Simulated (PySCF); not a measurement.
**How the numerical set-up moves the result for SnH**


Program: PySCF 2.14.0. Level of theory: each script names its method and basis. These are calculated values, not measurements.

4 further runs of the same task are left out: 4 that didn't finish.

### Step 1. Starting geometry

SnH: 2 atoms, charge 0, spin multiplicity 2.

Bond lengths: Sn1–H2 1.920 Å.

### Step 2. The run that the others are compared with

input.py

```python
from pyscf import gto, dft

mol = gto.M(
    atom='Sn 0 0 0; H 0 0 1.92',
    basis='ano-rcc-vdzp',
    charge=0,
    spin=1,
    verbose=4,
)
mf = dft.UKS(mol, xc='bhandhlyp')
mf = mf.sfx2c1e()
mf.kernel()
mf.analyze()
print('orbital energies (hartree):', [e[max(0, n-3):n+3].round(4) for e, n in zip(mf.mo_energy, mol.nelec)])
```

The run is started by

```sh
$ python input.py
```

The log of this run is left out.

It gives: E(SCF) = -6177.034979 Eh, 10 cycles, ⟨S²⟩ = 0.752, μ = 1.00 D.

The bond length is a typed value, not an optimised one.

### Step 3. Integration grid 4

Edit 1 changes integration grid: default → 4.

input.py, as its differences from that of step 2:

```diff
@@ -11,2 +11,3 @@
 mf = mf.sfx2c1e()
+mf.grids.level = 4
 mf.kernel()
```

The run is started by

```sh
$ python input.py
```

The log of the run:

```text
PySCF version 2.14.0

[INPUT] verbose = 4
[INPUT] num. atoms = 2
[INPUT] num. electrons = 51
[INPUT] charge = 0
[INPUT] spin (= nelec alpha-beta = 2S) = 1
[INPUT] symmetry False subgroup None
[INPUT] Mole.unit = angstrom
[INPUT] Symbol           X                Y                Z      unit          X                Y                Z       unit  Magmom
[INPUT]  1 Sn     0.000000000000   0.000000000000   0.000000000000 AA    0.000000000000   0.000000000000   0.000000000000 Bohr   0.0
[INPUT]  2 H      0.000000000000   0.000000000000   1.920000000000 AA    0.000000000000   0.000000000000   3.628274159165 Bohr   0.0

nuclear repulsion = 13.780656534375
number of shells = 6
number of NR pGTOs = 199
number of NR cGTOs = 48
basis = ano-rcc-vdzp
ecp = {}

******** <class 'pyscf.x2c.sfx2c1e.sfX2C1eUKS'> ********
method = sfX2C1eUKS
initial guess = minao
damping factor = 0
level_shift factor = 0
DIIS = <class 'pyscf.scf.diis.CDIIS'>
diis_start_cycle = 1
diis_space = 8
diis_damp = 0
SCF conv_tol = 1e-09
SCF conv_tol_grad = None
SCF max_cycles = 50
direct_scf = True
direct_scf_tol = 1e-13
number electrons alpha = 26  beta = 25
XC library pyscf.dft.libxc version 7.0.0
    S. Lehtola, C. Steigemann, M. J.T. Oliveira, and M. A.L. Marques.,  SoftwareX 7, 1–5 (2018)
XC functionals = bhandhlyp
    A. D. Becke.,  J. Chem. Phys. 98, 1372 (1993)
    Defined through Gaussian implementation.
radial grids:
    Treutler-Ahlrichs [JCP 102, 346 (1995); DOI:10.1063/1.469408] (M4) radial grids

becke partition: Becke, JCP 88, 2547 (1988); DOI:10.1063/1.454033
pruning grids: <function nwchem_prune>
grids dens level: 4
symmetrized grids: False
atomic radii adjust function: <function treutler_atomic_radii_adjust>
small_rho_cutoff = 0

******** <class 'pyscf.x2c.sfx2c1e.SpinFreeX2CHelper'> ********
approx = 1e
xuncontract = 1
Set gradient conv threshold to 3.16228e-05
tot grids = 47840
init E= -6176.85102183864

[... the frontier-level lines of each cycle are left out ...]

cycle= 1 E= -6177.02995219154  delta_E= -0.179  |g|= 0.072  |ddm|= 1.22
cycle= 2 E= -6177.03428674841  delta_E= -0.00433  |g|= 0.0363  |ddm|= 0.205
cycle= 3 E= -6177.03506906239  delta_E= -0.000782  |g|= 0.0118  |ddm|= 0.0587
cycle= 4 E= -6177.03512454003  delta_E= -5.55e-05  |g|= 0.0026  |ddm|= 0.0111
cycle= 5 E= -6177.03513050219  delta_E= -5.96e-06  |g|= 0.000747  |ddm|= 0.00457
cycle= 6 E= -6177.03513153216  delta_E= -1.03e-06  |g|= 0.000432  |ddm|= 0.00216
cycle= 7 E= -6177.03513204312  delta_E= -5.11e-07  |g|= 0.000211  |ddm|= 0.0019
cycle= 8 E= -6177.03513225696  delta_E= -2.14e-07  |g|= 5.83e-05  |ddm|= 0.00192
cycle= 9 E= -6177.03513227536  delta_E= -1.84e-08  |g|= 8.33e-06  |ddm|= 0.000722
cycle= 10 E= -6177.03513227563  delta_E= -2.67e-10  |g|= 1.19e-06  |ddm|= 9.26e-05
Extra cycle  E= -6177.03513227564  delta_E= -7.28e-12  |g|= 5.56e-07  |ddm|= 4.02e-06
converged SCF energy = -6177.03513227564  <S^2> = 0.75230133  2S+1 = 2.0023
**** SCF Summaries ****
Total Energy =                       -6177.035132275635078
Nuclear Repulsion Energy =              13.780656534375002
One-electron Energy =                -8518.770810709964280
Two-electron Energy =                 2327.955021899953408
Two-electron Coulomb Energy =         2495.053793210039203
DFT Exchange-Correlation Energy =     -167.098771310085681
**** MO energy ****
                             alpha | beta                alpha | beta
MO #1   energy= -1071.41922770733  | -1071.41837626292  occ= 1 | 1
MO #2   energy= -163.499004055738  | -163.498883631127  occ= 1 | 1
MO #3   energy= -146.751285954585  | -146.751225971899  occ= 1 | 1
MO #4   energy= -146.750859286152  | -146.749866886252  occ= 1 | 1
MO #5   energy= -146.74997964022   | -146.749289202662  occ= 1 | 1
MO #6   energy= -32.3041331072102  | -32.3033074832932  occ= 1 | 1
MO #7   energy= -26.7506144494164  | -26.7504687166441  occ= 1 | 1
MO #8   energy= -26.7483194446649  | -26.7463066934009  occ= 1 | 1
MO #9   energy= -26.7465542292136  | -26.7452221273136  occ= 1 | 1
MO #10  energy= -18.1640777853088  | -18.1639201272544  occ= 1 | 1
MO #11  energy= -18.1633942844143  | -18.1628457454779  occ= 1 | 1
MO #12  energy= -18.1627235267777  | -18.1626989430922  occ= 1 | 1
MO #13  energy= -18.1601621227488  | -18.1594497040588  occ= 1 | 1
MO #14  energy= -18.1601298570733  | -18.1594044015887  occ= 1 | 1
MO #15  energy= -5.41520620413847  | -5.41292951206911  occ= 1 | 1
MO #16  energy= -3.69411365693244  | -3.69404874728234  occ= 1 | 1
MO #17  energy= -3.68725992952549  | -3.68270861952915  occ= 1 | 1
MO #18  energy= -3.68302727933868  | -3.67989070926209  occ= 1 | 1
MO #19  energy= -1.15022416885571  | -1.1488411124649   occ= 1 | 1
MO #20  energy= -1.14780505913067  | -1.1447665045387   occ= 1 | 1
MO #21  energy= -1.14505199976522  | -1.1435952619129   occ= 1 | 1
MO #22  energy= -1.13771384839805  | -1.13342748973797  occ= 1 | 1
MO #23  energy= -1.13639469391282  | -1.13208010976727  occ= 1 | 1
MO #24  energy= -0.511022677418065 | -0.480697029419031 occ= 1 | 1
MO #25  energy= -0.299759510089393 | -0.293094218618214 occ= 1 | 1
MO #26  energy= -0.21016603023921  | -0.0788740474889842 occ= 1 | 0
MO #27  energy= -0.0861659587698482 | -0.0521858612320991 occ= 0 | 0
MO #28  energy= 0.0380343965989152 | 0.0434051562311373 occ= 0 | 0
MO #29  energy= 0.234391602701343  | 0.235036083390045  occ= 0 | 0
MO #30  energy= 0.307701030973319  | 0.315303861544172  occ= 0 | 0
MO #31  energy= 0.314461103361828  | 0.333486270867815  occ= 0 | 0
MO #32  energy= 0.351182411141875  | 0.354705778818645  occ= 0 | 0
MO #33  energy= 0.549751964074698  | 0.557357944999733  occ= 0 | 0
MO #34  energy= 0.555866166135118  | 0.57313654927601   occ= 0 | 0
MO #35  energy= 0.626967398847572  | 0.654715186794988  occ= 0 | 0
MO #36  energy= 0.627734061766457  | 0.655235387157507  occ= 0 | 0
MO #37  energy= 0.69264335665459   | 0.700734128356163  occ= 0 | 0
MO #38  energy= 0.897865207342297  | 0.90296549173885   occ= 0 | 0
MO #39  energy= 1.12071061813499   | 1.11961753372224   occ= 0 | 0
MO #40  energy= 1.12257878448316   | 1.12938374388181   occ= 0 | 0
MO #41  energy= 1.54741434325552   | 1.54912235724976   occ= 0 | 0
MO #42  energy= 1.91773877297767   | 1.92129608035605   occ= 0 | 0
MO #43  energy= 1.91784228991743   | 1.92156610596129   occ= 0 | 0
MO #44  energy= 1.92415064329589   | 1.92679375802401   occ= 0 | 0
MO #45  energy= 1.92422782110226   | 1.92693719898608   occ= 0 | 0
MO #46  energy= 1.94408183354689   | 1.9447032216656    occ= 0 | 0
MO #47  energy= 1.95403504125166   | 1.95737767554243   occ= 0 | 0
MO #48  energy= 2.09001073014371   | 2.09055166643357   occ= 0 | 0

To work with the spin densities directly, `use mulliken_meta_spin()` only printing them here.

 ** Mulliken spin pop alpha/beta on meta-lowdin orthogonal AOs **
 ** Mulliken Spin Density (per AO)  **
spin_pop of  0 Sn 1s       -0.00000
spin_pop of  0 Sn 2s       -0.00000
spin_pop of  0 Sn 3s       -0.00000
spin_pop of  0 Sn 4s       -0.00000
spin_pop of  0 Sn 5s        0.00855
spin_pop of  0 Sn 6s       -0.00046
spin_pop of  0 Sn 2px       0.00000
spin_pop of  0 Sn 2py       0.00000
spin_pop of  0 Sn 2pz       0.00000
spin_pop of  0 Sn 3px       0.00000
spin_pop of  0 Sn 3py       0.00000
spin_pop of  0 Sn 3pz       0.00000
spin_pop of  0 Sn 4px       0.00000
spin_pop of  0 Sn 4py       0.00000
spin_pop of  0 Sn 4pz       0.00000
spin_pop of  0 Sn 5px       0.14324
spin_pop of  0 Sn 5py       0.85619
spin_pop of  0 Sn 5pz       0.01586
spin_pop of  0 Sn 6px       0.00006
spin_pop of  0 Sn 6py       0.00034
spin_pop of  0 Sn 6pz       0.00032
spin_pop of  0 Sn 3dxy     -0.00000
spin_pop of  0 Sn 3dyz     -0.00000
spin_pop of  0 Sn 3dz^2    -0.00000
spin_pop of  0 Sn 3dxz     -0.00000
spin_pop of  0 Sn 3dx2-y2   -0.00000
spin_pop of  0 Sn 4dxy     -0.00006
spin_pop of  0 Sn 4dyz     -0.00005
spin_pop of  0 Sn 4dz^2    -0.00005
spin_pop of  0 Sn 4dxz     -0.00002
spin_pop of  0 Sn 4dx2-y2   -0.00006
spin_pop of  0 Sn 5dxy     -0.00006
spin_pop of  0 Sn 5dyz      0.00007
spin_pop of  0 Sn 5dz^2     0.00038
spin_pop of  0 Sn 5dxz      0.00002
spin_pop of  0 Sn 5dx2-y2   -0.00006
spin_pop of  0 Sn 4f-3     -0.00000
spin_pop of  0 Sn 4f-2     -0.00000
spin_pop of  0 Sn 4f-1      0.00000
spin_pop of  0 Sn 4f+0     -0.00002
spin_pop of  0 Sn 4f+1      0.00000
spin_pop of  0 Sn 4f+2     -0.00000
spin_pop of  0 Sn 4f+3     -0.00000
spin_pop of  1 H 1s       -0.02423
spin_pop of  1 H 2s       -0.00009
spin_pop of  1 H 2px       0.00002
spin_pop of  1 H 2py       0.00012
spin_pop of  1 H 2pz      -0.00002
 ** Mulliken Spin Density (per atom)  **
spin density of  0 Sn =      1.02420
spin density of  1 H =     -0.02420
 ** Mulliken pop alpha/beta on meta-lowdin orthogonal AOs **
 ** Mulliken pop       alpha | beta **
pop of  0 Sn 1s        1.00000 | 1.00000
pop of  0 Sn 2s        1.00000 | 1.00000
pop of  0 Sn 3s        1.00000 | 1.00000
pop of  0 Sn 4s        1.00000 | 1.00000
pop of  0 Sn 5s        0.95539 | 0.94683
pop of  0 Sn 6s        0.00067 | 0.00113
pop of  0 Sn 2px       1.00000 | 1.00000
pop of  0 Sn 2py       1.00000 | 1.00000
pop of  0 Sn 2pz       1.00000 | 1.00000
pop of  0 Sn 3px       1.00000 | 1.00000
pop of  0 Sn 3py       1.00000 | 1.00000
pop of  0 Sn 3pz       1.00000 | 1.00000
pop of  0 Sn 4px       1.00000 | 1.00000
pop of  0 Sn 4py       1.00000 | 1.00000
pop of  0 Sn 4pz       0.99999 | 0.99999
pop of  0 Sn 5px       0.14324 | 0.00000
pop of  0 Sn 5py       0.85619 | 0.00000
pop of  0 Sn 5pz       0.49541 | 0.47955
pop of  0 Sn 6px       0.00006 | 0.00000
pop of  0 Sn 6py       0.00035 | 0.00000
pop of  0 Sn 6pz       0.00281 | 0.00249
pop of  0 Sn 3dxy      1.00000 | 1.00000
pop of  0 Sn 3dyz      1.00000 | 1.00000
pop of  0 Sn 3dz^2     1.00000 | 1.00000
pop of  0 Sn 3dxz      1.00000 | 1.00000
pop of  0 Sn 3dx2-y2    1.00000 | 1.00000
pop of  0 Sn 4dxy      0.99992 | 0.99998
pop of  0 Sn 4dyz      0.99994 | 0.99998
pop of  0 Sn 4dz^2     0.99976 | 0.99981
pop of  0 Sn 4dxz      0.99995 | 0.99997
pop of  0 Sn 4dx2-y2    0.99992 | 0.99998
pop of  0 Sn 5dxy      0.00014 | 0.00020
pop of  0 Sn 5dyz      0.00008 | 0.00001
pop of  0 Sn 5dz^2     0.00280 | 0.00242
pop of  0 Sn 5dxz      0.00004 | 0.00002
pop of  0 Sn 5dx2-y2    0.00014 | 0.00020
pop of  0 Sn 4f-3      0.00000 | 0.00000
pop of  0 Sn 4f-2      0.00001 | 0.00001
pop of  0 Sn 4f-1      0.00001 | 0.00000
pop of  0 Sn 4f+0      0.00007 | 0.00008
pop of  0 Sn 4f+1      0.00001 | 0.00001
pop of  0 Sn 4f+2      0.00001 | 0.00001
pop of  0 Sn 4f+3      0.00000 | 0.00000
pop of  1 H 1s        0.54057 | 0.56481
pop of  1 H 2s        0.00143 | 0.00152
pop of  1 H 2px       0.00002 | 0.00000
pop of  1 H 2py       0.00012 | 0.00000
pop of  1 H 2pz       0.00097 | 0.00099
In total            26.00000 | 25.00000
 ** Mulliken atomic charges   ( Nelec_alpha | Nelec_beta ) **
charge of  0Sn =      0.11046  (    25.45687     24.43267 )
charge of  1H =     -0.11046  (     0.54313      0.56733 )
Dipole moment(X, Y, Z, Debye): -0.00000, -0.00000, -0.99513
orbital energies (hartree): [array([-0.511 , -0.2998, -0.2102, -0.0862,  0.038 ,  0.2344]), array([-1.1321, -0.4807, -0.2931, -0.0789, -0.0522,  0.0434])]
```

Wall time 7.3 s (1 thread, shared host).

Result: E(SCF) = -6177.035132 Eh (-0.0042 eV from the base), 10 cycles, ⟨S²⟩ = 0.752, μ = 1.00 D.

(Continued in part 2 of 2.)
